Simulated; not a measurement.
**Be4Si2H2O9 (Bertrandite): field gradients as cell or settings change**

More tests of how the quadrupolar parameters of Be4Si2H2O9 (Bertrandite) respond to changes of cell, atoms or settings. The cell is a COD entry. Its positions were relaxed in an earlier run. Planned: x and y stretched by -2 %, ions relaxed; atom 1 (Be) moved by 0.15 Å; atom 25 (O) moved by 0.10 Å.

Method: DFT, PBE, plane-wave PAW, default files, scalar-relativistic.

### 1 The system as given

The structure is orthorhombic, space group Cmc2_1 (No. 36). Conventional cell: a = 8.713 Å, b = 15.268 Å, c = 4.568 Å, α = 90.00°, β = 90.00°, γ = 90.00°. Around Be (site symmetry 1) lie 4 O at 1.62 to 1.66 Å. Be (site symmetry 1) is surrounded by 4 O at 1.63 to 1.65 Å. Around Si (site symmetry 1) lie 4 O at 1.63 to 1.64 Å. H (site symmetry m) is surrounded by 1 O at 0.98 Å. O (site symmetry 1) has 1 Si at 1.64 Å and 2 Be at 1.65 to 1.66 Å as nearest neighbours. O (site symmetry 1) is surrounded by 2 Be at 1.64 to 1.65 Å and 1 Si at 1.64 Å. Around O (site symmetry 1) lie 2 Be at 1.63 to 1.65 Å and 1 Si at 1.64 Å. Only part of the 11 independent sites is listed.

Structure file:

```
CELL_PARAMETERS angstrom
4.35675 -7.63400 0.00000
4.35675 7.63400 0.00000
0.00000 0.00000 4.56830
ATOMIC_POSITIONS crystal
Be 0.11807 0.22500 0.15570
Be 0.88193 0.77500 0.65570
Be 0.77500 0.88193 0.15570
Be 0.22500 0.11807 0.65570
Be 0.10612 0.54790 0.15046
Be 0.89388 0.45210 0.65046
Be 0.45210 0.89388 0.15046
Be 0.54790 0.10612 0.65046
Si 0.21167 0.43897 0.65195
Si 0.78833 0.56103 0.15195
Si 0.56103 0.78833 0.65195
Si 0.43897 0.21167 0.15195
H 0.80164 0.19836 0.43176
H 0.19836 0.80164 0.93176
H 0.13494 0.86506 0.44399
H 0.86506 0.13494 0.94399
O 0.16776 0.41611 0.00285
O 0.83224 0.58389 0.50285
O 0.58389 0.83224 0.00285
O 0.41611 0.16776 0.50285
O 0.16335 0.24897 0.50638
O 0.83665 0.75103 0.00638
O 0.75103 0.83665 0.50638
O 0.24897 0.16335 0.00638
O 0.08524 0.50489 0.50116
O 0.91476 0.49511 0.00116
O 0.49511 0.91476 0.50116
O 0.50489 0.08524 0.00116
O 0.41822 0.58178 0.58608
O 0.58178 0.41822 0.08608
O 0.24174 0.75826 0.08899
O 0.75826 0.24174 0.58899
O 0.90859 0.09141 0.10019
O 0.09141 0.90859 0.60019
```

The earlier run gave: gap on the mesh 5.96 eV, largest force 0.018 eV/Å, pressure 2.4 GPa.

The printed gradients, by site:

```tsv
site	atoms	first shell	V_zz (10²¹ V/m²)	η	C_Q (MHz)
Be1	1, 2, 3, 4	1 H at 2.17 Å, 4 O at 1.62–1.66 Å; also 3 O at 2.99–3.31 Å	-0.20	0.52	-0.260 (⁹Be)
Be5	5, 6, 7, 8	1 H at 2.19 Å, 4 O at 1.63–1.65 Å; also 4 O at 2.98–3.34 Å	-0.15	0.57	-0.196 (⁹Be)
Si	9, 10, 11, 12	4 O at 1.63–1.64 Å	0.45	0.45	–
H13	13, 14	1 O at 0.98 Å; also 1 O at 2.23 Å	3.87	0.08	0.268 (²H)
H15	15, 16	1 O at 0.98 Å; also 1 O at 2.30 Å	3.96	0.08	0.274 (²H)
O17	17, 18, 19, 20	1 H at 2.56 Å, 1 Si at 1.64 Å, 2 Be at 1.65–1.66 Å; also 1 Si at 2.98 Å, 2 Be at 3.04–3.31 Å	-6.46	0.69	4.00 (¹⁷O)
O21	21, 22, 23, 24	2 Be at 1.64–1.65 Å, 1 Si at 1.64 Å; also 2 Be at 2.99–3.34 Å, 1 Si at 3.07 Å	-6.27	0.80	3.88 (¹⁷O)
O25	25, 26, 27, 28	1 H at 2.60 Å, 2 Be at 1.63–1.65 Å, 1 Si at 1.64 Å; also 2 Be at 2.98–3.06 Å	-6.13	0.75	3.79 (¹⁷O)
O29	29, 30	2 Si at 1.63 Å, angle 139°; also 2 Be at 3.28 Å	8.82	0.25	-5.46 (¹⁷O)
O31	31, 32	1 H at 0.98 Å, 2 Be at 1.64 Å	11.36	0.59	-7.02 (¹⁷O)
O33	33, 34	1 H at 0.98 Å, 2 Be at 1.62 Å	11.66	0.57	-7.21 (¹⁷O)
```

V_zz is the principal component of the electric field gradient with the largest magnitude, η = (V_xx − V_yy)/V_zz and C_Q = eQV_zz/h. Quadrupole moments are those of Pyykkö's year-2017 table. A dash under C_Q marks elements without a common quadrupolar isotope.

### 2 X and y stretched by -2 %, ions relaxed

Contents of input.yaml:

```yaml
crystal:
  lattice:
    - [4.269615, -7.48132, 0.0]
    - [4.269615, 7.48132, 0.0]
    - [0.0, 0.0, 4.5683]
  atoms:
    - { symbol: Be, position: [0.1180709227, 0.2250017034, 0.155703309] }
    - { symbol: Be, position: [0.8819290773, 0.7749982966, 0.655703309] }
    - { symbol: Be, position: [0.7749982966, 0.8819290773, 0.155703309] }
    - { symbol: Be, position: [0.2250017034, 0.1180709227, 0.655703309] }
    - { symbol: Be, position: [0.1061210832, 0.5478969225, 0.1504641164] }
    - { symbol: Be, position: [0.8938789168, 0.4521030775, 0.6504641164] }
    - { symbol: Be, position: [0.4521030775, 0.8938789168, 0.1504641164] }
    - { symbol: Be, position: [0.5478969225, 0.1061210832, 0.6504641164] }
    - { symbol: Si, position: [0.2116715455, 0.4389681471, 0.6519475161] }
    - { symbol: Si, position: [0.7883284545, 0.5610318529, 0.1519475161] }
    - { symbol: Si, position: [0.5610318529, 0.7883284545, 0.6519475161] }
    - { symbol: Si, position: [0.4389681471, 0.2116715455, 0.1519475161] }
    - { symbol: H, position: [0.8016417334, 0.1983582666, 0.4317588244] }
    - { symbol: H, position: [0.1983582666, 0.8016417334, 0.9317588244] }
    - { symbol: H, position: [0.134939629, 0.865060371, 0.4439852765] }
    - { symbol: H, position: [0.865060371, 0.134939629, 0.9439852765] }
    - { symbol: O, position: [0.1677596227, 0.4161136197, 0.0028472322] }
    - { symbol: O, position: [0.8322403773, 0.5838863803, 0.5028472322] }
    - { symbol: O, position: [0.5838863803, 0.8322403773, 0.0028472322] }
    - { symbol: O, position: [0.4161136197, 0.1677596227, 0.5028472322] }
    - { symbol: O, position: [0.1633475846, 0.2489712552, 0.5063803367] }
    - { symbol: O, position: [0.8366524154, 0.7510287448, 0.0063803367] }
    - { symbol: O, position: [0.7510287448, 0.8366524154, 0.5063803367] }
    - { symbol: O, position: [0.2489712552, 0.1633475846, 0.0063803367] }
    - { symbol: O, position: [0.0852448809, 0.5048903757, 0.5011559694] }
    - { symbol: O, position: [0.9147551191, 0.4951096243, 0.0011559694] }
    - { symbol: O, position: [0.4951096243, 0.9147551191, 0.5011559694] }
    - { symbol: O, position: [0.5048903757, 0.0852448809, 0.0011559694] }
    - { symbol: O, position: [0.4182211717, 0.5817788283, 0.5860786391] }
    - { symbol: O, position: [0.5817788283, 0.4182211717, 0.0860786391] }
    - { symbol: O, position: [0.2417382833, 0.7582617167, 0.0889898649] }
    - { symbol: O, position: [0.7582617167, 0.2417382833, 0.5889898649] }
    - { symbol: O, position: [0.908591037, 0.091408963, 0.1001904355] }
    - { symbol: O, position: [0.091408963, 0.908591037, 0.6001904355] }
kpoints:
  mp_grid: { grid: [3, 3, 5] }
scf:
  occupations: { method: fermi_dirac, width: 0.02 }
hamiltonian:
  xc: pbe
  pseudopotentials: { kind: paw }
output:
  forces: true
  stress: true
  populations: true
  efg:
    quadrupole_moments_barn: { Be: 0.05288, H: 0.00285783, O: -0.02558 }
    contact_densities: true
relax:
  f_tol: 0.02
  max_steps: 60
```

Run with:

```sh
> dft run input.yaml --threads 1 --pin off --max-ram 3072MiB --backend cpu --events-out ev --progress --plain --runs-dir out
```

Standard output:

```text
Warning: output.stress: scf.convergence.dr2_threshold = 1e-7 eV (the SCF's general default) is looser than the 3.4e-9 eV advised for a printed stress (1e-10 eV for each atom of the cell: 34). What an SCF threshold leaves in a stress goes as its square root, and in the free energy as the threshold itself, and one threshold admits the most on a small cell: of the crystals measured, under no hybrid functional and no lock of the moments, on runs that ended without the residual-converged pass, on stresses that held no estimate of that error, the worst erred by over 100 MPa in a component at 1e-7 eV an atom and by under 5 at 1e-10. Every solve of this run answers to scf.convergence.dr2_threshold, and the tensor of one is reported: a single SCF on the reported geometry and on this run's grids (its basis.xc_grid and basis.ecutrho_ratio typed), with scf.convergence.dr2_threshold at 3.4e-9 eV or tighter, prints it and tightens no other solve. Else set scf.convergence.dr2_threshold to 3.4e-9 eV or tighter. The threshold is an SCF's pass mark: one that does not reach it within its budget of iterations ends unconverged, or closes short of it on a stop that the run arms, and scf.convergence.dr2_threshold's page says what that costs each kind of run
Warning: RAYON_NUM_THREADS=1 ignored (pool sized by the plan → 1); use --threads N
Engine: dft, x86_64-unknown-linux-gnu
Pseudopotentials: kind: paw
Pseudopotential: Be, paw, valence charge 2, recommended cutoff 420 eV (normal), Be.paw
Pseudopotential: Si, paw, valence charge 4, recommended cutoff 420 eV (normal), Si.paw
Pseudopotential: H, paw, valence charge 1, recommended cutoff 420 eV (normal), H.paw
Pseudopotential: O, paw, valence charge 6, recommended cutoff 420 eV (normal), O.paw
Functional definition: PBE
  parameter kappa = 0.804
  parameter beta = 0.06672455060314922
  exchange = pbe_x(kappa = kappa, mu = beta*pi^2/3)
  correlation = pbe_c(beta = beta)
Crystal: 34 atoms, lattice volume = 291.845 Å³
Basis set: ecut = 420 eV, 5701 PW (Γ), exchange–correlation on 120×120×64 points (8 copies of the dense FFT grid, shifted against one another)
Bands: 106, of which v1, the nominal top of the filled ones, is band 72 counted from 1 (71 counted from 0)
Symmetry: 4 space group operations
Space group: Cmc21 (ITA 36), of the structure as read, at distance tolerance 6.6e-5 Å
k-points: 12 of 45 (time reversal used)
Non-local potential: Be, projectors of the file, l = 0: 2, l = 1: 2, l = 2: 1
Non-local potential: Si, projectors of the file, l = 0: 2, l = 1: 2, l = 2: 2
Non-local potential: H, projectors of the file, l = 0: 2, l = 1: 1
Non-local potential: O, projectors of the file, l = 0: 2, l = 1: 2, l = 2: 1
PAW form: soft (Blöchl's): semilocal exchange-correlation on the pseudo side does not see the compensation charge
PAW one-centre angular grid: Be, 110 points (default); XC on 64 Gauss nodes
PAW one-centre angular grid: Si, 110 points (default); XC on 64 Gauss nodes
PAW one-centre angular grid: H, 110 points (default); XC on 64 Gauss nodes
PAW one-centre angular grid: O, 110 points (default); XC on 64 Gauss nodes
Initial density: superposition of atomic densities (neutral atoms: chi_scale 0, normalization atom), corrected by the library's trained network
Initial wavefunctions: pseudopotential atomic-orbital guess
Functional: x = pbe(κ = 0.804, μ = 0.2195149727645171), c = pbe(β = 0.06672455060314922)
SCF iter   1: F=—  HF=-13601.471245 eV  |F-HF|=—  |Δ(HF+E_count)|=         —  Δρ=2.48e-3  dr2=2.04e-2  ethr=1.77e-3  ⟨swp⟩=7.2  Hψ=6006  notcnv=0  defer=168
preconditioner: auto → Resta (q_TF=auto, 2.425 Å⁻¹)  ε∞=3.1  [insulator: Δε(μ)=6.208 eV  Ē_g=17.930 eV  σ=0.020 eV  W_gap=1.00  n_scr=68 (ndim 8)  ℏωp=26.1 eV  f_vac=0.037  D(μ)=0.00/eV (n_scr^D=0)  ε∞_Penn≈3.1]
SCF iter   2: F=—  HF=-13601.464962 eV  |F-HF|=—  |Δ(HF+E_count)|=   6.28e-3  Δρ=1.23e-3  dr2=5.02e-3  ethr=1.42e-5  ⟨swp⟩=2.3  Hψ=2221  notcnv=0  defer=331
SCF iter   3: F=—  HF=-13601.464233 eV  |F-HF|=—  |Δ(HF+E_count)|=   7.30e-4  Δρ=5.12e-4  dr2=1.05e-3  ethr=3.49e-6  ⟨swp⟩=2.0  Hψ=1666  notcnv=0  defer=331
SCF iter   4: F=—  HF=-13601.464060 eV  |F-HF|=—  |Δ(HF+E_count)|=   1.72e-4  Δρ=1.55e-4  dr2=7.99e-5  ethr=7.31e-7  ⟨swp⟩=2.0  Hψ=1565  notcnv=0  defer=331
SCF iter   5: F=—  HF=-13601.464075 eV  |F-HF|=—  |Δ(HF+E_count)|=   1.54e-5  Δρ=6.64e-5  dr2=1.16e-5  ethr=5.55e-8  ⟨swp⟩=2.0  Hψ=1602  notcnv=0  defer=331
SCF iter   6: F=-13601.464076 eV  HF=-13601.464077 eV  |F-HF|=1.21e-6  |Δ(HF+E_count)|=   1.54e-6  Δρ=3.13e-5  dr2=2.24e-6  ethr=6.94e-9  ⟨swp⟩=4.4  Hψ=3712  notcnv=0
SCF 1 converged in 6 iterations: F = -13601.464076 eV  dr2 = 2.24e-6
relax step   1: F+E_penalty+E_count = -13601.46407578 eV  Δ(F+E_penalty+E_count) = +0.000e0 eV  max|allowed force component| = 6.408e-1 eV/Å  Δτ_max = 0.0000 Å  (6 SCF iters, dr2 threshold 1.00e-5 eV, accepted)
[... 10 lines left out ...]
relax step   2: F+E_penalty+E_count = -13601.57968616 eV  Δ(F+E_penalty+E_count) = -1.156e-1 eV  max|allowed force component| = 4.960e-1 eV/Å  Δτ_max = 0.0438 Å  (5 SCF iters, dr2 threshold 2.57e-5 eV, accepted)
[... 8 lines left out ...]
relax step   3: F+E_penalty+E_count = -13601.68731147 eV  Δ(F+E_penalty+E_count) = -1.076e-1 eV  max|allowed force component| = 1.919e-1 eV/Å  Δτ_max = 0.1002 Å  (6 SCF iters, dr2 threshold 1.54e-5 eV, accepted)
[... 7 lines left out ...]
relax step   4: F+E_penalty+E_count = -13601.69206463 eV  Δ(F+E_penalty+E_count) = -4.753e-3 eV  max|allowed force component| = 1.016e-1 eV/Å  Δτ_max = 0.0488 Å  (5 SCF iters, dr2 threshold 5.51e-6 eV, accepted)
[... 8 lines left out ...]
relax step   5: F+E_penalty+E_count = -13601.69361785 eV  Δ(F+E_penalty+E_count) = -1.553e-3 eV  max|allowed force component| = 1.796e-1 eV/Å  Δτ_max = 0.0259 Å  (6 SCF iters, dr2 threshold 1.54e-6 eV, accepted)
[... 6 lines left out ...]
relax step   6: F+E_penalty+E_count = -13601.69743891 eV  Δ(F+E_penalty+E_count) = -3.821e-3 eV  max|allowed force component| = 1.821e-2 eV/Å  Δτ_max = 0.0112 Å  (4 SCF iters, dr2 threshold 9.04e-6 eV, accepted)
[... 7 lines left out ...]
relax step   7: F+E_penalty+E_count = -13601.69743995 eV  Δ(F+E_penalty+E_count) = -1.041e-6 eV  max|allowed force component| = 1.810e-2 eV/Å  Δτ_max = 0.0000 Å  (4 SCF iters, accepted)
NSCF: frozen V_eff on 12 k-points
the band table was solved once a step of the walk had ended and its energy, with any forces and stress, was formed, with the checks that follow a solve (7578 applications of the Hamiltonian). They found nothing against the state; the energy, forces and stress were not computed again (output.eigenvalues in the input reference)
SCF converged after 4 iterations
Free energy (F): -13601.697440 eV
Harris-Foulkes:  -13601.697440 eV  (|F-HF|=4.48e-9)
Internal energy: -13601.697440 eV  (E = F + TS)
E sigma→0 (E₀):  -13601.697440 eV
Fermi energy:    6.876769 eV
--- Per-component energies (eV) ---
[... 14 lines left out ...]
--- Forces (eV/Å), atoms counted from 1 ---
  atom   1  Be     0.00888423     0.00293112     0.00201909
  atom   2  Be    -0.00888423    -0.00293112     0.00201909
  atom   3  Be    -0.00888423     0.00293112     0.00201909
  atom   4  Be     0.00888423    -0.00293112     0.00201909
  atom   5  Be     0.00334740     0.00231011    -0.00343676
  atom   6  Be    -0.00334740    -0.00231011    -0.00343676
[... 28 lines left out ...]
  max |Σ_I F_I| component: 1.51e-4 eV/Å
--- Stress (GPa, compression-positive) ---
        7.087485       0.000000       0.000000
        0.000000       5.109718       0.000000
        0.000000       0.000000       3.741910
  P = ⅓ Tr σ = 5.3130 GPa (53.130 kbar)
--- PAW observables at the nuclei: V_zz in 10²¹ V/m², potentials from the cell's mean, atoms counted from 1 ---
  atom   1  Be V_zz =    -0.219419   η = 0.4898   by run symmetry: allowed   C_q = -0.2806 MHz
            electrostatic potential = -241.701063 V   contact ρ = 238.582716 e/Å³
  atom   2  Be V_zz =    -0.219419   η = 0.4898   by run symmetry: allowed   C_q = -0.2806 MHz
            electrostatic potential = -241.701063 V   contact ρ = 238.582716 e/Å³
  atom   3  Be V_zz =    -0.219419   η = 0.4898   by run symmetry: allowed   C_q = -0.2806 MHz
            electrostatic potential = -241.701063 V   contact ρ = 238.582716 e/Å³
  atom   4  Be V_zz =    -0.219419   η = 0.4898   by run symmetry: allowed   C_q = -0.2806 MHz
            electrostatic potential = -241.701063 V   contact ρ = 238.582716 e/Å³
  atom   5  Be V_zz =    -0.161362   η = 0.5930   by run symmetry: allowed   C_q = -0.2063 MHz
            electrostatic potential = -241.717330 V   contact ρ = 238.579516 e/Å³
  atom   6  Be V_zz =    -0.161362   η = 0.5930   by run symmetry: allowed   C_q = -0.2063 MHz
            electrostatic potential = -241.717330 V   contact ρ = 238.579516 e/Å³
  atom   7  Be V_zz =    -0.161362   η = 0.5930   by run symmetry: allowed   C_q = -0.2063 MHz
            electrostatic potential = -241.717330 V   contact ρ = 238.579516 e/Å³
  atom   8  Be V_zz =    -0.161362   η = 0.5930   by run symmetry: allowed   C_q = -0.2063 MHz
            electrostatic potential = -241.717330 V   contact ρ = 238.579516 e/Å³
  atom   9  Si V_zz =    +0.534883   η = 0.3262   by run symmetry: allowed
            electrostatic potential = -1356.318875 V   contact ρ = 12802.717222 e/Å³
  atom  10  Si V_zz =    +0.534883   η = 0.3262   by run symmetry: allowed
            electrostatic potential = -1356.318875 V   contact ρ = 12802.717222 e/Å³
  atom  11  Si V_zz =    +0.534883   η = 0.3262   by run symmetry: allowed
            electrostatic potential = -1356.318875 V   contact ρ = 12802.717222 e/Å³
  atom  12  Si V_zz =    +0.534883   η = 0.3262   by run symmetry: allowed
            electrostatic potential = -1356.318875 V   contact ρ = 12802.717222 e/Å³
  atom  13  H  V_zz =    +3.675735   η = 0.0784   by run symmetry: allowed   C_q = +0.2540 MHz
            electrostatic potential = -38.275719 V   contact ρ = 2.933079 e/Å³
  atom  14  H  V_zz =    +3.675735   η = 0.0784   by run symmetry: allowed   C_q = +0.2540 MHz
            electrostatic potential = -38.275719 V   contact ρ = 2.933079 e/Å³
  atom  15  H  V_zz =    +3.774337   η = 0.0794   by run symmetry: allowed   C_q = +0.2608 MHz
            electrostatic potential = -38.238027 V   contact ρ = 2.952215 e/Å³
  atom  16  H  V_zz =    +3.774337   η = 0.0794   by run symmetry: allowed   C_q = +0.2608 MHz
            electrostatic potential = -38.238027 V   contact ρ = 2.952215 e/Å³
  atom  17  O  V_zz =    -6.456647   η = 0.7486   by run symmetry: allowed   C_q = +3.9936 MHz
            electrostatic potential = -620.470205 V   contact ρ = 2153.970840 e/Å³
  atom  18  O  V_zz =    -6.456647   η = 0.7486   by run symmetry: allowed   C_q = +3.9936 MHz
            electrostatic potential = -620.470205 V   contact ρ = 2153.970840 e/Å³
  atom  19  O  V_zz =    -6.456647   η = 0.7486   by run symmetry: allowed   C_q = +3.9936 MHz
            electrostatic potential = -620.470205 V   contact ρ = 2153.970840 e/Å³
  atom  20  O  V_zz =    -6.456647   η = 0.7486   by run symmetry: allowed   C_q = +3.9936 MHz
            electrostatic potential = -620.470205 V   contact ρ = 2153.970840 e/Å³
  atom  21  O  V_zz =    -6.198693   η = 0.7305   by run symmetry: allowed   C_q = +3.8340 MHz
            electrostatic potential = -620.426264 V   contact ρ = 2153.905324 e/Å³
  atom  22  O  V_zz =    -6.198693   η = 0.7305   by run symmetry: allowed   C_q = +3.8340 MHz
            electrostatic potential = -620.426264 V   contact ρ = 2153.905324 e/Å³
  atom  23  O  V_zz =    -6.198693   η = 0.7305   by run symmetry: allowed   C_q = +3.8340 MHz
            electrostatic potential = -620.426264 V   contact ρ = 2153.905324 e/Å³
  atom  24  O  V_zz =    -6.198693   η = 0.7305   by run symmetry: allowed   C_q = +3.8340 MHz
            electrostatic potential = -620.426264 V   contact ρ = 2153.905324 e/Å³
  atom  25  O  V_zz =    -5.980483   η = 0.7340   by run symmetry: allowed   C_q = +3.6991 MHz
            electrostatic potential = -620.482137 V   contact ρ = 2153.929409 e/Å³
  atom  26  O  V_zz =    -5.980483   η = 0.7340   by run symmetry: allowed   C_q = +3.6991 MHz
            electrostatic potential = -620.482137 V   contact ρ = 2153.929409 e/Å³
  atom  27  O  V_zz =    -5.980483   η = 0.7340   by run symmetry: allowed   C_q = +3.6991 MHz
            electrostatic potential = -620.482137 V   contact ρ = 2153.929409 e/Å³
  atom  28  O  V_zz =    -5.980483   η = 0.7340   by run symmetry: allowed   C_q = +3.6991 MHz
            electrostatic potential = -620.482137 V   contact ρ = 2153.929409 e/Å³
  atom  29  O  V_zz =    +8.191277   η = 0.3831   by run symmetry: allowed   C_q = -5.0665 MHz
            electrostatic potential = -620.305039 V   contact ρ = 2154.480823 e/Å³
  atom  30  O  V_zz =    +8.191277   η = 0.3831   by run symmetry: allowed   C_q = -5.0665 MHz
            electrostatic potential = -620.305039 V   contact ρ = 2154.480823 e/Å³
  atom  31  O  V_zz =   +10.905440   η = 0.5118   by run symmetry: allowed   C_q = -6.7453 MHz
            electrostatic potential = -620.322303 V   contact ρ = 2153.765498 e/Å³
  atom  32  O  V_zz =   +10.905440   η = 0.5118   by run symmetry: allowed   C_q = -6.7453 MHz
            electrostatic potential = -620.322303 V   contact ρ = 2153.765498 e/Å³
  atom  33  O  V_zz =   +11.288320   η = 0.4797   by run symmetry: allowed   C_q = -6.9821 MHz
            electrostatic potential = -620.322675 V   contact ρ = 2153.658717 e/Å³
  atom  34  O  V_zz =   +11.288320   η = 0.4797   by run symmetry: allowed   C_q = -6.9821 MHz
            electrostatic potential = -620.322675 V   contact ρ = 2153.658717 e/Å³
--- Band table (eV; the first three rows and the last of 12) ---
[... 4 lines left out ...]
--- Relaxed structure (7 steps of the walk, 7 accepted, 0 SCFs on fresh bases) ---
  F+E_penalty+E_count = -13601.69743995 eV   max|allowed force component| = 1.810e-2 eV/Å
  atoms:
[... 34 lines left out ...]
--- Löwdin populations: 34 sites ---
  site symbol       q [e]
[... 34 lines left out ...]
  spilling = 0.018017 (of n_electrons = 144.000000)
```

Wall time 2.2 min (1 thread of Intel Xeon Platinum 8488C (Sapphire Rapids), shared host); peak memory 0.83 GiB.

The steps of the relaxation:

```tsv
step	energy change (eV)	largest force component (eV/Å)
1	0.0000	0.641
2	-0.1156	0.496
3	-0.2232	0.192
4	-0.2280	0.102
5	-0.2295	0.180
6	-0.2334	0.018
7	-0.2334	0.018
```

Atom 33 and its like (O) moved farthest, 0.110 Å; the mean move was 0.056 Å.

The run ends with gap on the mesh 6.21 eV, largest force 0.019 eV/Å, pressure 5.3 GPa.

Against step 1 (V_zz in 10²¹ V/m²):

```tsv
site	atoms	V_zz, PBE relaxed	V_zz, changed cell	η, PBE relaxed	η, changed cell
Be1	1, 2, 3, …	-0.20	-0.22	0.52	0.49
Be5	5, 6, 7, …	-0.15	-0.16	0.57	0.59
Si	9, 10, 11, …	0.45	0.53	0.45	0.33
H13	13, 14	3.87	3.68	0.08	0.08
H15	15, 16	3.96	3.77	0.08	0.08
O17	17, 18, 19, …	-6.46	-6.46	0.69	0.75
O21	21, 22, 23, …	-6.27	-6.20	0.80	0.73
O25	25, 26, 27, …	-6.13	-5.98	0.75	0.73
O29	29, 30	8.82	8.19	0.25	0.38
O31	31, 32	11.36	10.91	0.59	0.51
O33	33, 34	11.66	11.29	0.57	0.48
```

The sizes of the gradients above 0.15 moved by 5 % in the median, 18 % at the site that moves most (small gradients counted from 0.15; Si, 0.45 to 0.53).

(Part 1 of 3 ends here.)
